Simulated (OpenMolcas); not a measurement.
# Ho²⁺ among point charges: CASSCF levels and susceptibility

Aim: the splitting of the states of Ho²⁺ in the field of 7 point charges, its lowest levels with spin-orbit coupling and its magnetic susceptibility.

Method: state-averaged CASSCF, spin-orbit coupling by RASSI with atomic mean-field integrals. Code: OpenMolcas 26.06.

## Step 1: What is computed

- Species: Ho²⁺ (holmium, Z = 67, 65 electrons)
- Basis: ANO-RCC-VDZP [7s6p4d2f1g], 68 functions
- Scalar Hamiltonian: DKH2, point nucleus
- Inactive shells: 1s 2s 2p 3s 3p 3d 4s 4p 4d 5s 5p
- Active space: 11 electrons in 7 orbitals (4f)
- Some configurations of this space: 4f¹¹
- Orbitals: optimised for the highest spin of each parity, averaged over all roots

Outer shells as boxes (Hund's rule):

4f11
```
4f [↑↓][↑↓][↑↓][↑↓][↑ ][↑ ][↑ ]
```

The ion sits among 7 point charges of -2 e arranged as a pentagonal bipyramid (D5h), 2.77 Å from the ion, with the axial distance 3.130 Å.

The work runs as a chain of OpenMolcas steps in one folder; each step below is one input file. Labels, J, g values, rates, χT and fits are worked out afterwards by a script from the matrices that RASSI stores.

## Step 2: Basis and integrals

Input file a.inp:

```
&GATEWAY
Coord
1

Ho 0.0 0.0 0.0
Basis=ANO-RCC-VDZP
Group=NoSym
NoMove
AngMom=0.0 0.0 0.0
AMFI
XField
7 Angstrom 0
2.770000 0.000000 0.000000 -2.000000
0.855977 2.634427 0.000000 -2.000000
-2.240977 1.628165 0.000000 -2.000000
-2.240977 -1.628165 0.000000 -2.000000
0.855977 -2.634427 0.000000 -2.000000
0.000000 0.000000 3.130100 -2.000000
0.000000 0.000000 -3.130100 -2.000000
&SEWARD
```

Started as:

```sh
> OMP_NUM_THREADS=1 MOLCAS_MEM=2252 MOLCAS_PROJECT=a pymolcas a.inp > a.log
```

The log of the run:

```text
Basis set label: HO.ANO-RCC...7S6P4D2F1G.

      Electronic valence basis set:
      ------------------
      Associated Effective Charge  67.000000 au
      Associated Actual Charge     67.000000 au
      Nuclear Model: Point charge

      Shell  nPrim  nBasis  Cartesian Spherical Contaminant
         s      25       7        X
         p      22       6        X
         d      15       4                 X
         f      11       2                 X
         g       4       1                 X
                  Relativistic Douglas-Kroll-Hess integrals:
                    - DKH order of Hamiltonian: 2
                    - DKH order of Properties : 0
                  Atomic mean-field integrals
```

## Step 3: Reference wave functions, quartets, 35 roots

Input file a.inp:

```
&RASSCF
FileOrb=start.orb
Symmetry=1
Spin=4
nActEl=11 0 0
Inactive=27
Ras2=7
CIRoot=35 35 1
SDav=35
CIMx=300
Iter=120 100
PrWF=0.3
OrbListing=Nothing
MaxOrb=0
>>> COPY $Project.JobIph JOB001
```

start.orb holds the contracted functions of the basis, ordered by shell, or the orbitals of the step before.

The log of the run, shortened:

```text
[...]
      Number of active orbitals                  7
[...]
      Spin quantum number                      1.5
[...]
      Active orbitals                            7
[...]
      Number of CSFs                            35
      Number of root(s) required                35
[...]
      Convergence after 14 iterations
[...]
      Natural orbitals and occupation numbers for root  1
      sym 1:   1.500000   1.500000   1.500231   2.000000   1.499769   1.500000   1.500000
      Natural orbitals and occupation numbers for root  2
      sym 1:   1.500000   1.500000   1.499769   2.000000   1.500231   1.500000   1.500000
      Natural orbitals and occupation numbers for root  3
      sym 1:   1.500000   1.500000   2.000000   1.000000   2.000000   1.500000   1.500000
::    RASSCF root number  1 Total energy: -12609.43007407
::    RASSCF root number  2 Total energy: -12609.43007407
::    RASSCF root number  3 Total energy: -12609.42986217
[...]
::    RASSCF root number 27 Total energy: -12609.30775460
::    RASSCF root number 28 Total energy: -12609.30775460
::    RASSCF root number 29 Total energy: -12609.30740938
::    RASSCF root number 30 Total energy: -12609.30740938
```

## Step 4: CASSCF: doublets, 112 roots

Input file a.inp:

```
&RASSCF
FileOrb=start.orb
Symmetry=1
Spin=2
nActEl=11 0 0
Inactive=27
Ras2=7
CIRoot=112 112 1
SDav=112
CIMx=300
Iter=120 100
PrWF=0.3
OrbListing=Nothing
MaxOrb=0
CIOnly
>>> COPY $Project.JobIph JOB002
```

The log of the run, shortened:

```text
[...]
      Number of active orbitals                  7
[...]
      Spin quantum number                      0.5
[...]
      Active orbitals                            7
[...]
      Number of CSFs                           112
      Number of root(s) required               112
[...]
      Natural orbitals and occupation numbers for root  1
      sym 1:   1.539349   1.557110   1.628443   1.550196   1.628443   1.557110   1.539349
      Natural orbitals and occupation numbers for root  2
      sym 1:   1.536564   1.577605   1.573713   1.545606   1.603587   1.625895   1.537030
      Natural orbitals and occupation numbers for root  3
      sym 1:   1.537030   1.573713   1.603587   1.625895   1.536564   1.545606   1.577605
::    RASSCF root number  1 Total energy: -12609.35432964
::    RASSCF root number  2 Total energy: -12609.35426743
::    RASSCF root number  3 Total energy: -12609.35426743
[...]
::    RASSCF root number 27 Total energy: -12609.31537342
::    RASSCF root number 28 Total energy: -12609.31537342
::    RASSCF root number 29 Total energy: -12609.31416913
::    RASSCF root number 30 Total energy: -12609.31416913
```

CIOnly: the orbitals of an earlier block are kept, and only the CI is solved.

## Step 5: State interaction with spin-orbit coupling

Input file a.inp:

```
&RASSI
NrOfJobIphs=2 35 73
1 2 3 4 5 6 7 8 9 10 11 12 13 14 15 16 17 18 19 20 21 22 23 24 25 26 27
28 29 30 31 32 33 34 35
1 2 3 4 5 6 7 8 9 10 11 12 13 14 15 16 17 18 19 20 21 22 23 24 25 26 27
28 29 30 31 32 33 34 35 36 37 38 39 40 41 42 43 44 45 46 47 48 49 50 51
52 53 54 55 56 57 58 59 60 61 62 63 64 65 66 67 68 69 70 71 72 73
IphNames
JOB001
JOB002
EJob
SpinOrbit
DIPRint=1.0
SOCoupling=1000.0
Subsets=2
Property=9
'ANGMOM' 1 'ANGMOM' 2 'ANGMOM' 3 'MLTPL  1' 1 'MLTPL  1' 2 'MLTPL  1' 3
'AMFI' 1 'AMFI' 2 'AMFI' 3
SOProperty=3
'ANGMOM' 1 'ANGMOM' 2 'ANGMOM' 3
```

Started as:

```sh
> OMP_NUM_THREADS=1 MOLCAS_MEM=2252 MOLCAS_PROJECT=a pymolcas a.inp > a.log
```

The log of the run:

```text
SPIN-FREE ENERGIES:
  (Shifted by EMIN (a.u.) =     -12609.4300740652)

 SF State       Relative EMIN(au)   Rel lowest level(eV)    D:o, cm**(-1)      L_eff

     1             0.0000000000        0.0000000000              0.0000         6.0
     2             0.0000000000        0.0000000000              0.0000         6.0
     3             0.0002118923        0.0057658835             46.5050         6.0
     4             0.0002125223        0.0057830276             46.6433         6.0
     5             0.0007575965        0.0206152511            166.2732         6.0
     6             0.0007575965        0.0206152511            166.2732         6.0
     7             0.0013716814        0.0373253536            301.0493         6.0
     8             0.0013716814        0.0373253536            301.0493         6.0
     9             0.0018915699        0.0514722391            415.1516         6.0
    10             0.0018915699        0.0514722391            415.1516         6.0
    11             0.0022285380        0.0606416090            489.1076         6.0
    12             0.0022285391        0.0606416393            489.1078         6.0
    13             0.0023440212        0.0637840672            514.4532         6.0
    36             0.0757444240        2.0611107764          16623.9795         5.0
    37             0.0758066356        2.0628036422          16637.6334         5.0
    38             0.0758066356        2.0628036422          16637.6334         5.0
    39             0.0759805149        2.0675351374          16675.7955         5.0
    40             0.0759805149        2.0675351374          16675.7955         5.0
    41             0.0762237734        2.0741545395          16729.1846         5.0
    42             0.0762237734        2.0741545395          16729.1846         5.0
    43             0.0764688482        2.0808233638          16782.9723         5.0
    44             0.0764688482        2.0808233638          16782.9723         5.0
    45             0.0766669596        2.0862142492          16826.4527         5.0
    46             0.0766677524        2.0862358223          16826.6267         5.0
    14             0.0767582995        2.0886997353          16846.4995         3.0
    15             0.0767583009        2.0886997729          16846.4998         3.0
    16             0.0768923720        2.0923480331          16875.9250         3.0
    17             0.0770958130        2.0978839446          16920.5751         3.0
    18             0.0770958130        2.0978839446          16920.5751         3.0
    19             0.0777817865        2.1165502341          17071.1289         0.0
    20             0.0794426289        2.1617440589          17435.6417         3.0
    21             0.0794426289        2.1617440589          17435.6417         3.0
    47             0.0997831769        2.7152385682          21899.8760         4.0
    48             0.1000807236        2.7233352251          21965.1799         4.0
    49             0.1000807247        2.7233352561          21965.1802         4.0
    50             0.1008451210        2.7441355383          22132.9458         4.0
    51             0.1008451210        2.7441355383          22132.9458         4.0
    52             0.1018645848        2.7718765621          22356.6922         4.0
    53             0.1018645848        2.7718765621          22356.6922         4.0
    54             0.1028518639        2.7987417960          22573.3749         4.0
Eigenvalues of complex Hamiltonian:
   -----------------------------------
  (Shifted by EMIN (a.u.) =     -12609.4300740652)

 SO State       Relative EMIN(au)   Rel lowest level(eV)    D:o, cm**(-1)     J-value

     1            -0.0307891407        0.0000000000              0.0000         2.3
     2            -0.0307891407        0.0000000000              0.0000         2.3
     3            -0.0305858735        0.0055311820             44.6120         4.2
     4            -0.0305858735        0.0055311820             44.6120         4.2
     5            -0.0301767146        0.0166649614            134.4120         5.3
     6            -0.0301767146        0.0166649614            134.4120         5.3
     7            -0.0296880507        0.0299621835            241.6613         6.1
     8            -0.0296880507        0.0299621835            241.6613         6.1
     9            -0.0292097953        0.0429761766            346.6262         6.7
    10            -0.0292097953        0.0429761766            346.6262         6.7
    11            -0.0288049765        0.0539918559            435.4737         7.1
    12            -0.0288049765        0.0539918559            435.4737         7.1
    13            -0.0285151535        0.0618783417            499.0825         7.4
    14            -0.0285151535        0.0618783417            499.0825         7.4
    15            -0.0283647316        0.0659715303            532.0963         7.5
    16            -0.0283647316        0.0659715303            532.0963         7.5
    17            -0.0055688390        0.6862793697           5535.2164         2.1
    18            -0.0055688390        0.6862793697           5535.2164         2.1
    19            -0.0052460444        0.6950630577           5606.0616         3.8
    20            -0.0052460444        0.6950630577           5606.0616         3.8
    21            -0.0047864556        0.7075691065           5706.9297         4.9
    22            -0.0047864556        0.7075691065           5706.9297         4.9
    23            -0.0042999953        0.7208063660           5813.6954         5.6
    24            -0.0042999953        0.7208063660           5813.6954         5.6
    25            -0.0038652696        0.7326358534           5909.1067         6.0
    26            -0.0038652696        0.7326358534           5909.1067         6.0
    27            -0.0035410876        0.7414572956           5980.2564         6.3
    28            -0.0035410876        0.7414572956           5980.2564         6.3
    29            -0.0033682434        0.7461606255           6018.1913         6.5
    30            -0.0033682434        0.7461606255           6018.1913         6.5
    31             0.0108262230        1.1324117352           9133.5166         1.9
    32             0.0108262230        1.1324117352           9133.5166         1.9
    33             0.0112065922        1.1427621070           9216.9980         3.5
    34             0.0112065922        1.1427621070           9216.9980         3.5
    35             0.0116730968        1.1554563440           9319.3839         4.4
    36             0.0116730968        1.1554563440           9319.3839         4.4
    37             0.0121040785        1.1671839539           9413.9735         5.0
    38             0.0121040785        1.1671839539           9413.9735         5.0
    39             0.0124278782        1.1759949923           9485.0393         5.3
    40             0.0124278782        1.1759949923           9485.0393         5.3
    41             0.0126004194        1.1806900788           9522.9077         5.5
Weights of the five most important spin-orbit-free states for each spin-orbit state.

 SO State  Total energy (au)           Spin-free states, spin, and weights
 -------------------------------------------------------------------------------------------------------
    1        -0.030789       2 1.5  0.4897    1 1.5  0.4897   56 0.5  0.0102   57 0.5  0.0102   80 0.5  0.0001
    2        -0.030789       2 1.5  0.4897    1 1.5  0.4897   57 0.5  0.0102   56 0.5  0.0102   80 0.5  0.0001
    3        -0.030586       3 1.5  0.3910    4 1.5  0.3909    1 1.5  0.0989    2 1.5  0.0989   58 0.5  0.0094
    4        -0.030586       3 1.5  0.3910    4 1.5  0.3909    2 1.5  0.0989    1 1.5  0.0989   59 0.5  0.0094
    5        -0.030177       5 1.5  0.3034    6 1.5  0.3034    3 1.5  0.1721    4 1.5  0.1720    2 1.5  0.0145
    6        -0.030177       5 1.5  0.3034    6 1.5  0.3034    3 1.5  0.1721    4 1.5  0.1720    1 1.5  0.0145
    7        -0.029688       7 1.5  0.2305    8 1.5  0.2305    5 1.5  0.2175    6 1.5  0.2175    4 1.5  0.0409
    8        -0.029688       7 1.5  0.2305    8 1.5  0.2305    5 1.5  0.2175    6 1.5  0.2175    4 1.5  0.0409
    9        -0.029210       7 1.5  0.2394    8 1.5  0.2394   10 1.5  0.1716    9 1.5  0.1716    6 1.5  0.0745
   10        -0.029210       7 1.5  0.2394    8 1.5  0.2394   10 1.5  0.1716    9 1.5  0.1716    6 1.5  0.0745
   11        -0.028805       9 1.5  0.2427   10 1.5  0.2427   11 1.5  0.1249   12 1.5  0.1249    8 1.5  0.1113
   12        -0.028805       9 1.5  0.2427   10 1.5  0.2427   11 1.5  0.1249   12 1.5  0.1249    8 1.5  0.1113
```

Time for these steps: 43 s (1 thread of Arm Neoverse V1, shared host).

Spin-free states:

```
  state  degeneracy  E (cm-1)  free-ion L (%)
quartet           2         0         I (100)
quartet           2        47         I (100)
quartet           2       166         I (100)
quartet           2       301         I (100)
quartet           2       415         I (100)
quartet           2       489         I (100)
quartet           1       514         I (100)
doublet           1     16624         H (100)
doublet           2     16638         H (100)
doublet           2     16676         H (100)
doublet           2     16729         H (100)
doublet           2     16783         H (100)
doublet           2     16827         H (100)
quartet           2     16846         F (100)
quartet           1     16876         F (100)
quartet           2     16921          F (99)
quartet           1     17071         S (100)
quartet           2     17436          F (99)
doublet           1     21900         G (100)
doublet           2     21965         G (100)
doublet           2     22133         G (100)
doublet           2     22357         G (100)
doublet           2     22573         G (100)
doublet           2     24311         K (100)
```

With spin-orbit coupling:

```
E (cm-1)  Degeneracy  2S+1     J  abs mJ (%)                g
     0.0           2     4  7.50  15/2 (100)  0.00 0.00 17.96
    44.6           2     4  7.50  13/2 (100)  0.00 0.00 15.57
   134.4           2     4  7.50  11/2 (100)  0.00 0.00 13.15
   241.7           2     4  7.50   9/2 (100)  0.00 0.00 10.74
   346.6           2     4  7.50   7/2 (100)   0.00 0.00 8.34
   435.5           2     4  7.50   5/2 (100)   0.00 0.00 5.95
   499.1           2     4  7.50   3/2 (100)   0.00 0.00 3.57
   532.1           2     4  7.50   1/2 (100)   1.19 9.58 9.58
    5535           2     4  6.50  13/2 (100)  0.00 0.00 14.39
    5606           2     4  6.50  11/2 (100)  0.00 0.00 12.18
    5707           2     4  6.50   9/2 (100)   0.00 0.00 9.94
    5814           2     4  6.50   7/2 (100)   0.00 0.00 7.70
    5909           2     4  6.50   5/2 (100)   0.00 0.00 5.48
    5980           2     4  6.50   3/2 (100)   0.00 0.00 3.28
    6018           2     4  6.50   1/2 (100)   1.09 7.73 7.73
    9134           2     4  5.50  11/2 (100)  0.00 0.00 10.75
    9217           2     4  5.50   9/2 (100)   0.00 0.00 8.84
    9319           2     4  5.50   7/2 (100)   0.00 0.00 6.87
    9414           2     4  5.50   5/2 (100)   0.00 0.00 4.90
    9485           2     4  5.50   3/2 (100)   0.00 0.00 2.93
    9523           2     4  5.50   1/2 (100)   0.98 5.84 5.84
   11672           2     4  4.50   9/2 (100)   0.00 0.00 6.90
   11738           2     4  4.50   7/2 (100)   0.00 0.00 5.43
   11852           2     4  4.50   5/2 (100)   0.00 0.00 3.92
```

The table of states holds 24 of 61 computed; the rest, higher up, is left out. Principal g values are given for doublets only; a zero marks a field direction without first-order Zeeman splitting.

Powder χT (cm³ K/mol): 10.17 at 2 K, 10.30 at 5 K, 10.50 at 10 K, 10.80 at 20 K, 11.06 at 50 K, 11.21 at 100 K, 11.28 at 150 K, 11.33 at 200 K, 11.36 at 250 K, 11.38 at 300 K.

Stevens parameters of the J = 15/2 multiplet, 532 cm⁻¹ wide (cm⁻¹): B20 = -3.315e+00, B40 = 4.084e-03, B60 = 2.168e-06.

## Step 6: Outcome

| quantity | value |
| --- | --- |
| method | CASSCF |
| spin-free ground state | quartet, 2-fold in its orbital part |
| first state of the same spin within the active space | quartet at 46.6 cm⁻¹ |
| lowest level | 2-fold, g = 0.00, 0.00, 17.96 |
| next level | 44.6 cm⁻¹ |
| χT at 300 K | 11.38 cm³ K/mol |
| effective moment at 300 K | 9.54 μB |

The spin-free ground state (quartet) comes to 100 % from free-ion I terms and keeps the highest spin of the shell. The doublets rest on orbitals optimised for another spin in at least one step, which raises them against the optimised states. Not all states of the active space went into the spin-orbit step. High states of lower spin are left out of the spin-orbit mixing, and CASSCF puts spin-flip levels too high. Point charges carry no covalency, so the field is a model and not that of real ligands.
